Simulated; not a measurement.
**C4H12InN: single points with varied inputs**

How do the results and run time of C4H12InN respond when the settings are drawn wide?

Program: an electronic-structure code, Gaussian basis. Level of theory: the settings change from run to run. These are calculated values, not measurements.

## (1) The molecule

The geometry comes from an earlier relaxation with PBE0-D4 in a triple-zeta def2 set; it is a stationary point, not always the lowest conformer. In takes a core potential in def2 sets; no spin-orbit term is included.

SMILES `CC(C)(C)[NH][InH2]`, 18 atoms, charge 0, spin multiplicity 1.

Atoms are counted from 1 here; the program's logs count them from 0.

Bond lengths: C1–C2 1.530 Å, C1–H7 1.094 Å, C1–H8 1.092 Å, C1–H9 1.094 Å, C2–C3 1.530 Å, C2–C4 1.520 Å, C2–N5 1.453 Å, C3–H10 1.092 Å, C3–H11 1.094 Å, C3–H12 1.094 Å, C4–H13 1.093 Å, C4–H14 1.092 Å, C4–H15 1.093 Å, N5–In6 2.015 Å, N5–H16 1.011 Å, In6–H17 1.716 Å, In6–H18 1.708 Å. Angles: C2–C1–H7 111.5°, C2–C1–H8 110.2°, C2–C1–H9 110.5°, H7–C1–H8 108.6°, H7–C1–H9 107.9°, H8–C1–H9 108.0°, C1–C2–C3 109.2°, C1–C2–C4 109.3°, C1–C2–N5 109.6°, C3–C2–C4 109.3°, C3–C2–N5 109.6°, C4–C2–N5 109.8°, C2–C3–H10 110.3°, C2–C3–H11 111.5°, C2–C3–H12 110.5°, H10–C3–H11 108.6°, H10–C3–H12 108.0°, H11–C3–H12 107.9° and more.

## (2) CCSD(T)/STO-3G

The input, in.yaml:

```yaml
crystal:
  periodic: [false, false, false]
  atoms:
    - {symbol: C, position_ang: [-0.144058, -1.746885, 0.296844]}
    - {symbol: C, position_ang: [0.232183, -0.308930, -0.068033]}
    - {symbol: C, position_ang: [1.750084, -0.214122, -0.239295]}
    - {symbol: C, position_ang: [-0.445161, 0.071270, -1.374706]}
    - {symbol: N, position_ang: [-0.197287, 0.591659, 0.988876]}
    - {symbol: In, position_ang: [-1.458964, 2.161048, 1.050358]}
    - {symbol: H, position_ang: [0.185758, -2.453748, -0.469828]}
    - {symbol: H, position_ang: [-1.226512, -1.836790, 0.411801]}
    - {symbol: H, position_ang: [0.321719, -2.036372, 1.243188]}
    - {symbol: H, position_ang: [2.036946, 0.803668, -0.512892]}
    - {symbol: H, position_ang: [2.108793, -0.898343, -1.013448]}
    - {symbol: H, position_ang: [2.257651, -0.468811, 0.695507]}
    - {symbol: H, position_ang: [-0.188949, 1.093263, -1.666868]}
    - {symbol: H, position_ang: [-0.130050, -0.597699, -2.178098]}
    - {symbol: H, position_ang: [-1.532964, 0.004380, -1.287345]}
    - {symbol: H, position_ang: [0.244807, 0.355377, 1.866661]}
    - {symbol: H, position_ang: [-1.548402, 2.826433, 2.629835]}
    - {symbol: H, position_ang: [-2.265614, 2.654583, -0.372546]}
basis:
  gaussian: {orbitals: STO-3G}
hamiltonian: {xc: {name: HF}}
correlation: {method: ccsd_t}
```

On the command line:

```
$ dft run in.yaml --threads 2 --pin off --events-out ev --progress --plain --max-ram 32768MiB --backend cpu
```

Output:

```text
Functional definition: HF
  name "HF"
  cite "Fock, Z. Phys. 61, 126 (1930) doi:10.1007/BF01340294"
  parent pbe
  exchange = exact_x
  correlation = 0
896 factors; integrals over basis functions are off by at most 5.1e-5 eV
mean field evaluation 1: about -160361.3890 eV, gradient 2.2e1 eV
mean field evaluation 2: about -160361.6867 eV, gradient 2.2e1 eV
mean field evaluation 4: about -160363.5763 eV, gradient 2.1e0 eV
mean field evaluation 8: about -160363.5922 eV, gradient 7.8e-4 eV
mean field evaluation 16: about -160363.3089 eV, gradient 8.5e-2 eV
mean field -160363.59221298 eV, -5893.2533154801 hartree, gradient 1.0e-6 eV, S^2 0.000000; 0 other end points of the search recorded, 0 dependent functions left out
23 core orbitals not correlated: weight in the atoms' cores, before any rotation towards them, 1.000 or more for the frozen orbitals, at most 0.000 for the correlated occupied ones
reference -160363.59221298 eV, -5893.2533154801 hartree; 23, 23 occupied and 18, 18 virtual orbitals, 896 factors
second order -7.86999637 eV of doubles, -0.00000000 eV of singles
cycle   1  -9.43318450 eV  change    -1.6e0 eV  update   1.2e-1
cycle   2  -10.14638103 eV  change   -7.1e-1 eV  update   4.4e-2
cycle   3  -10.35471041 eV  change   -2.1e-1 eV  update   2.7e-2
cycle   4  -10.36162983 eV  change   -6.9e-3 eV  update   1.1e-2
cycle   5  -10.35518919 eV  change    6.4e-3 eV  update   3.2e-3
cycle   6  -10.35332303 eV  change    1.9e-3 eV  update   8.7e-4
cycle   7  -10.35257629 eV  change    7.5e-4 eV  update   2.4e-4
cycle   8  -10.35254989 eV  change    2.6e-5 eV  update   5.1e-5
perturbative correction -0.15000315 eV, -0.0055125142 hartree
Total energy: -160374.09476602 eV, -5893.6392771856 hartree
```

Wall time 2.7 s (2 threads, shared host).

T1 0.016.

## (3) revPBE0/def2-TZVPD

Options: finite nuclei, relativity set to none.

Changes to in.yaml since step 2:

```diff
@@ -22,4 +22,4 @@
 basis:
-  gaussian: {orbitals: STO-3G}
-hamiltonian: {xc: {name: HF}}
-correlation: {method: ccsd_t}
+  gaussian: {orbitals: def2-TZVPD, nuclear_model: gaussian}
+hamiltonian: {xc: {name: revPBE0}, pseudopotentials: {relativity: none}}
+output: {forces: true}
```

On the command line:

```
$ dft run in.yaml --threads 2 --pin off --events-out ev --progress --plain --max-ram 32768MiB --backend cuda --devices 0, --max-vram 18GiB
```

Output, cut to the lines that bear on the results:

```text
Functional definition: revPBE0
  name "revPBE0"
  cite "Zhang & Yang, Phys. Rev. Lett. 80, 890 (1998) doi:10.1103/PhysRevLett.80.890"
  cite "Adamo & Barone, J. Chem. Phys. 110, 6158 (1999) doi:10.1063/1.478522"
  cite "Perdew, Burke & Ernzerhof, Phys. Rev. Lett. 77, 3865 (1996) doi:10.1103/PhysRevLett.77.3865"
[...]
2000 factors; their error is unknown
[...]
mean field -11008.17924451 eV, -404.5431256239 hartree, gradient 1.2e-5 eV, S^2 0.000000; 0 other end points of the search recorded, 0 dependent functions left out
[...]
reference -11008.17931506 eV, -404.5431282163 hartree; 32, 32 occupied and 317, 317 virtual orbitals, 2000 factors
Total energy: -11008.17931506 eV, -404.5431282163 hartree
Atom 0 at    -0.144058    -1.746885     0.296844 Å, force    -0.037674    -0.157052     0.035021 eV/Å
[...]
Atom 8 at     0.321719    -2.036372     1.243188 Å, force     0.000717    -0.021780     0.016307 eV/Å
Atom 9 at     2.036946     0.803668    -0.512892 Å, force     0.026880     0.012170    -0.006850 eV/Å
Atom 10 at     2.108793    -0.898343    -1.013448 Å, force     0.024770    -0.007517    -0.014449 eV/Å
Atom 11 at     2.257651    -0.468811     0.695507 Å, force     0.025944    -0.002055     0.008781 eV/Å
Atom 12 at    -0.188949     1.093263    -1.666868 Å, force    -0.001148     0.010026    -0.024920 eV/Å
Atom 13 at    -0.130050    -0.597699    -2.178098 Å, force    -0.004385    -0.005066    -0.028062 eV/Å
Atom 14 at    -1.532964     0.004380    -1.287345 Å, force    -0.017884    -0.003344    -0.020102 eV/Å
Atom 15 at     0.244807     0.355377     1.866661 Å, force     0.001814     0.006716     0.027145 eV/Å
Atom 16 at    -1.548402     2.826433     2.629835 Å, force    -0.008628     0.027224     0.051805 eV/Å
Atom 17 at    -2.265614     2.654583    -0.372546 Å, force    -0.037862     0.030886    -0.039547 eV/Å
Dipole moment:     0.057188    -0.083057    -0.032429 e Å
```

Run time: 4.2 s. Hardware: 1 × H100 (card shared with other runs) with 2 threads, shared host; peak host memory 0.94 GiB.

Largest force 0.165 eV/Å, dipole 0.51 D.

## (4) LC-wPBE/STO-3G

This run has charge -1, multiplicity 2, restricted open-shell orbitals, the search for lower states set to full.

Changes to in.yaml since step 3:

```diff
@@ -22,4 +22,7 @@
 basis:
-  gaussian: {orbitals: def2-TZVPD, nuclear_model: gaussian}
-hamiltonian: {xc: {name: revPBE0}, pseudopotentials: {relativity: none}}
+  gaussian: {orbitals: STO-3G}
+total_charge: -1
+magnetization: {spin_polarized: false, initial_magnetization: 1}
+hamiltonian: {xc: {name: LC-wPBE}}
+scf: {lower_state_search: full}
 output: {forces: true}
```

On the command line:

```
$ dft run in.yaml --threads 2 --pin off --events-out ev --progress --plain --max-ram 32768MiB --backend cpu
```

Output, cut to the lines that bear on the results:

```text
Functional definition: LC-wPBE
  name "LC-wPBE"
  cite "Vydrov & Scuseria, J. Chem. Phys. 125, 234109 (2006) doi:10.1063/1.2409292"
  cite "Heyd & Scuseria, J. Chem. Phys. 120, 7274 (2004) doi:10.1063/1.1668634"
  cite "Ernzerhof & Perdew, J. Chem. Phys. 109, 3313 (1998) doi:10.1063/1.476928"
  cite "Perdew, Burke & Ernzerhof, Phys. Rev. Lett. 77, 3865 (1996) doi:10.1103/PhysRevLett.77.3865"
  parent pbe
[...]
897 factors; integrals over basis functions are off by at most 5.0e-5 eV
315 factors; integrals over basis functions are off by at most 9.8e-6 eV
[...]
mean field -160432.73225857 eV, -5895.7941652907 hartree, gradient 8.7e-5 eV, S^2 0.750000; 6 other end points of the search recorded, 0 dependent functions left out
[...]
reference -160432.73225857 eV, -5895.7941652909 hartree; 47, 46 occupied and 17, 18 virtual orbitals, 897 factors
[...]
Atom 8 at     0.321719    -2.036372     1.243188 Å, force     0.041464     0.018861     0.081942 eV/Å
Atom 9 at     2.036946     0.803668    -0.512892 Å, force    -0.018547     0.108388    -0.026155 eV/Å
Atom 10 at     2.108793    -0.898343    -1.013448 Å, force     0.184902    -0.066911    -0.140584 eV/Å
Atom 11 at     2.257651    -0.468811     0.695507 Å, force     0.003098    -0.012483     0.092153 eV/Å
Atom 12 at    -0.188949     1.093263    -1.666868 Å, force    -0.019635     0.099497     0.131721 eV/Å
Atom 13 at    -0.130050    -0.597699    -2.178098 Å, force     0.069645    -0.158042    -0.206015 eV/Å
Atom 14 at    -1.532964     0.004380    -1.287345 Å, force    -0.047936     0.077237     0.140863 eV/Å
Atom 15 at     0.244807     0.355377     1.866661 Å, force     0.863951    -0.751732     0.893181 eV/Å
Atom 16 at    -1.548402     2.826433     2.629835 Å, force     0.175308    -0.992442    -2.226650 eV/Å
Atom 17 at    -2.265614     2.654583    -0.372546 Å, force     1.224434    -0.753682     2.128310 eV/Å
Dipole moment:     0.509852    -0.750467    -0.354938 e Å
```

Wall time 17 s (2 threads, shared host).

Largest force 3.121 eV/Å.

## (5) CAM-B3LYP/def2-mTZVPP

Set apart from the defaults: a point charge of 0.50 e beside it, D3(BJ) with three-body dispersion, relativity set to none, high accuracy.

Changes to in.yaml since step 4:

```diff
@@ -22,7 +22,4 @@
 basis:
-  gaussian: {orbitals: STO-3G}
-total_charge: -1
-magnetization: {spin_polarized: false, initial_magnetization: 1}
-hamiltonian: {xc: {name: LC-wPBE}}
-scf: {lower_state_search: full}
-output: {forces: true}
+  gaussian: {orbitals: def2-mTZVPP, point_charges: [{charge: 0.50, position_ang: [6.895, 0.400, 0.435]}]}
+hamiltonian: {xc: {name: CAM-B3LYP}, dispersion: d3bjatm, pseudopotentials: {relativity: none}}
+accuracy: high
```

The command is unchanged.

Output, cut to the lines that bear on the results:

```text
Functional definition: CAM-B3LYP
  name "CAM-B3LYP"
  cite "Yanai, Tew & Handy, Chem. Phys. Lett. 393, 51 (2004) doi:10.1016/j.cplett.2004.06.011"
  cite "Iikura, Tsuneda, Yanai & Hirao, J. Chem. Phys. 115, 3540 (2001) doi:10.1063/1.1383587"
  cite "Becke, Phys. Rev. A 38, 3098 (1988) doi:10.1103/PhysRevA.38.3098"
  cite "Lee, Yang & Parr, Phys. Rev. B 37, 785 (1988) doi:10.1103/PhysRevB.37.785"
  cite "Vosko, Wilk & Nusair, Can. J. Phys. 58, 1200 (1980) doi:10.1139/p80-159"
[...]
  # Exact exchange under (alpha + beta erf(omega r))/r, Becke's under what is left of 1/r.
[...]
4575 factors; integrals over basis functions are off by at most 3.5e-8 eV
746 factors; integrals over basis functions are off by at most 2.1e-9 eV
[...]
mean field -11005.48557429 eV, -404.4441350691 hartree, gradient 5.1e-8 eV, S^2 0.000000; 0 other end points of the search recorded, 0 dependent functions left out
reference -11005.48560009 eV, -404.4441360173 hartree; 32, 32 occupied and 164, 164 virtual orbitals, 4575 factors
Total energy: -11005.84602144 eV, -404.4573812575 hartree
```

Wall time 32 s (2 threads, shared host); peak memory 1.7 GiB.

## (6) revPBE/def2-TZVPP

This run has charge +1, multiplicity 2, high accuracy.

Changes to in.yaml since step 5:

```diff
@@ -22,4 +22,7 @@
 basis:
-  gaussian: {orbitals: def2-mTZVPP, point_charges: [{charge: 0.50, position_ang: [6.895, 0.400, 0.435]}]}
-hamiltonian: {xc: {name: CAM-B3LYP}, dispersion: d3bjatm, pseudopotentials: {relativity: none}}
+  gaussian: {orbitals: def2-TZVPP}
+total_charge: 1
+magnetization: {spin_polarized: true, initial_magnetization: 1}
+hamiltonian: {xc: {name: revPBE}}
 accuracy: high
+output: {forces: true}
```

On the command line:

```
$ dft run in.yaml --threads 2 --pin off --events-out ev --progress --plain --max-ram 32768MiB --backend cuda --devices 0, --max-vram 18GiB
```

Output, cut to the lines that bear on the results:

```text
Functional definition: revPBE
  name "revPBE"
  cite "Zhang & Yang, Phys. Rev. Lett. 80, 890 (1998) doi:10.1103/PhysRevLett.80.890"
  cite "Perdew, Burke & Ernzerhof, Phys. Rev. Lett. 77, 3865 (1996) doi:10.1103/PhysRevLett.77.3865"
[...]
6984 factors; integrals over basis functions are off by at most 2.4e-8 eV
[...]
mean field -11001.16920732 eV, -404.2855115085 hartree, gradient 4.2e-8 eV, S^2 0.753550; 2 other end points of the search recorded, 0 dependent functions left out
[...]
reference -11001.16921480 eV, -404.2855117834 hartree; 32, 31 occupied and 341, 342 virtual orbitals, 6984 factors
Total energy: -11001.16921480 eV, -404.2855117834 hartree
Atom 0 at    -0.144058    -1.746885     0.296844 Å, force    -0.288245    -0.676199     0.968519 eV/Å
Atom 1 at     0.232183    -0.308930    -0.068033 Å, force    -0.652857     0.495677    -0.922384 eV/Å
[...]
Atom 8 at     0.321719    -2.036372     1.243188 Å, force     0.077668    -0.183996     0.171481 eV/Å
Atom 9 at     2.036946     0.803668    -0.512892 Å, force     0.092141     0.159941    -0.091764 eV/Å
Atom 10 at     2.108793    -0.898343    -1.013448 Å, force    -0.214660    -0.155233    -0.126590 eV/Å
Atom 11 at     2.257651    -0.468811     0.695507 Å, force     0.216411    -0.072453     0.132074 eV/Å
Atom 12 at    -0.188949     1.093263    -1.666868 Å, force     0.048625     0.159194    -0.163282 eV/Å
Atom 13 at    -0.130050    -0.597699    -2.178098 Å, force     0.040224    -0.084898    -0.099935 eV/Å
Atom 14 at    -1.532964     0.004380    -1.287345 Å, force    -0.209716    -0.049798    -0.090362 eV/Å
Atom 15 at     0.244807     0.355377     1.866661 Å, force     0.448423    -0.302251     0.707557 eV/Å
Atom 16 at    -1.548402     2.826433     2.629835 Å, force     0.167261    -0.180184     0.079019 eV/Å
Atom 17 at    -2.265614     2.654583    -0.372546 Å, force     0.100206    -0.163872    -0.108734 eV/Å
Dipole moment:     0.470892    -0.587423    -0.021083 e Å
```

Run time: 29 s. Hardware: 1 × H100 (card shared with other runs) with 2 threads, shared host; peak host memory 1.7 GiB.

Largest force 3.539 eV/Å, ⟨S²⟩ 0.754.

## (7) r2SCAN50/def2-mTZVP

This run has D3(BJ) dispersion.

Changes to in.yaml since step 6:

```diff
@@ -22,7 +22,4 @@
 basis:
-  gaussian: {orbitals: def2-TZVPP}
-total_charge: 1
-magnetization: {spin_polarized: true, initial_magnetization: 1}
-hamiltonian: {xc: {name: revPBE}}
-accuracy: high
+  gaussian: {orbitals: def2-mTZVP}
+hamiltonian: {xc: {name: r2SCAN50}, dispersion: d3bj}
 output: {forces: true}
```

On the command line:

```
$ dft run in.yaml --threads 2 --pin off --events-out ev --progress --plain --max-ram 32768MiB --backend cpu
```

Output, cut to the lines that bear on the results:

```text
Warning: the engine holds no damping parameters fitted to this dispersion correction and functional, so the run takes those fitted to r2scan50 beside the three-body term, which d3bj leaves out (hamiltonian.dispersion, under Limitations)
Functional definition: r2SCAN50
  name "r2SCAN50"
  cite "Bursch, Neugebauer, Ehlert & Grimme, J. Chem. Phys. 156, 134105 (2022) doi:10.1063/5.0086040"
  cite "Furness, Kaplan, Ning, Perdew & Sun, J. Phys. Chem. Lett. 11, 8208 (2020) doi:10.1021/acs.jpclett.0c02405"
  cite "Furness, Kaplan, Ning, Perdew & Sun, J. Phys. Chem. Lett. 11, 9248 (2020) doi:10.1021/acs.jpclett.0c03077"
  parent r2scan
[...]
1728 factors; integrals over basis functions are off by at most 1.3e-3 eV
[...]
mean field -11004.50324169 eV, -404.4080350118 hartree, gradient 4.1e-5 eV, S^2 0.000000; 0 other end points of the search recorded, 0 dependent functions left out
[...]
reference -11004.50325426 eV, -404.4080354740 hartree; 32, 32 occupied and 135, 135 virtual orbitals, 1728 factors
[...]
Atom 7 at    -1.226512    -1.836790     0.411801 Å, force     0.309516     0.031928    -0.031171 eV/Å
Atom 8 at     0.321719    -2.036372     1.243188 Å, force    -0.129300     0.084817    -0.265121 eV/Å
Atom 9 at     2.036946     0.803668    -0.512892 Å, force    -0.087911    -0.289695     0.081736 eV/Å
Atom 10 at     2.108793    -0.898343    -1.013448 Å, force    -0.098583     0.189136     0.214594 eV/Å
Atom 11 at     2.257651    -0.468811     0.695507 Å, force    -0.145344     0.070703    -0.261096 eV/Å
Atom 12 at    -0.188949     1.093263    -1.666868 Å, force    -0.065305    -0.286235     0.082414 eV/Å
Atom 13 at    -0.130050    -0.597699    -2.178098 Å, force    -0.090072     0.188990     0.225441 eV/Å
Atom 14 at    -1.532964     0.004380    -1.287345 Å, force     0.303163     0.012493    -0.021600 eV/Å
Atom 15 at     0.244807     0.355377     1.866661 Å, force    -0.117896     0.041403    -0.293927 eV/Å
Atom 16 at    -1.548402     2.826433     2.629835 Å, force    -0.017025    -0.012273    -0.089101 eV/Å
Atom 17 at    -2.265614     2.654583    -0.372546 Å, force     0.025195    -0.007061     0.074067 eV/Å
Dipole moment:     0.037523    -0.053055    -0.015241 e Å
```

Wall time 14 s (2 threads, shared host); peak memory 0.56 GiB.

Largest force 0.319 eV/Å, dipole 0.32 D.

## (8) B2GP-PLYP/def2-SVP

Set apart from the defaults: atoms shaken by 0.15 Å.

The input, in.yaml:

```yaml
crystal:
  periodic: [false, false, false]
  atoms:
    - {symbol: C, position_ang: [0.044824, -1.927499, 0.465277]}
    - {symbol: C, position_ang: [0.199346, -0.202815, 0.015245]}
    - {symbol: C, position_ang: [1.978528, -0.303133, -0.238660]}
    - {symbol: C, position_ang: [-0.565100, 0.127625, -1.582463]}
    - {symbol: N, position_ang: [-0.137658, 0.369573, 1.041195]}
    - {symbol: In, position_ang: [-1.614178, 2.196622, 0.937485]}
    - {symbol: H, position_ang: [0.199441, -2.506500, -0.722752]}
    - {symbol: H, position_ang: [-1.344098, -1.841608, 0.406464]}
    - {symbol: H, position_ang: [0.584639, -2.007331, 1.234285]}
    - {symbol: H, position_ang: [1.976873, 0.632294, -0.513700]}
    - {symbol: H, position_ang: [1.797682, -0.694011, -0.880037]}
    - {symbol: H, position_ang: [2.297332, -0.285881, 0.559748]}
    - {symbol: H, position_ang: [-0.068646, 1.256474, -1.765842]}
    - {symbol: H, position_ang: [-0.117211, -0.879332, -2.406387]}
    - {symbol: H, position_ang: [-1.363404, 0.083786, -1.035441]}
    - {symbol: H, position_ang: [0.279414, 0.397913, 1.892364]}
    - {symbol: H, position_ang: [-1.682950, 2.583269, 2.749580]}
    - {symbol: H, position_ang: [-2.514933, 2.611780, -0.338931]}
basis:
  gaussian: {orbitals: def2-SVP}
hamiltonian: {xc: {name: B2GP-PLYP}}
```

Launched as before.

Output, cut to the lines that bear on the results:

```text
Functional definition: B2GP-PLYP
  name "B2GP-PLYP"
  cite "Karton, Tarnopolsky, Lamère, Schatz & Martin, J. Phys. Chem. A 112, 12868 (2008) doi:10.1021/jp801805p"
  cite "Becke, Phys. Rev. A 38, 3098 (1988) doi:10.1103/PhysRevA.38.3098"
  cite "Lee, Yang & Parr, Phys. Rev. B 37, 785 (1988) doi:10.1103/PhysRevB.37.785"
[...]
1681 factors; integrals over basis functions are off by at most 1.3e-3 eV
[...]
mean field -10959.43588342 eV, -402.7518401433 hartree, gradient 2.2e-6 eV, S^2 0.000000; 0 other end points of the search recorded, 0 dependent functions left out
9 core orbitals not correlated: weight in the atoms' cores, before any rotation towards them, 1.000 or more for the frozen orbitals, at most 0.000 for the correlated occupied ones
reference -10959.43603755 eV, -402.7518458073 hartree; 23, 23 occupied and 124, 124 virtual orbitals, 1681 factors
second order -28.37800957 eV of doubles, -0.00000000 eV of singles
Total energy: -10969.65212099 eV, -403.1272799492 hartree
```

Run time: 13 s. Hardware: 2 threads, shared host; peak memory 0.47 GiB.

(Part 1 of 2 ends here.)

Hardware for the timed runs behind this: 2 threads (processor not recorded), plus one NVIDIA H100 GPU for 2 of the runs. Some GPUs were shared with other jobs. The program was a development build.
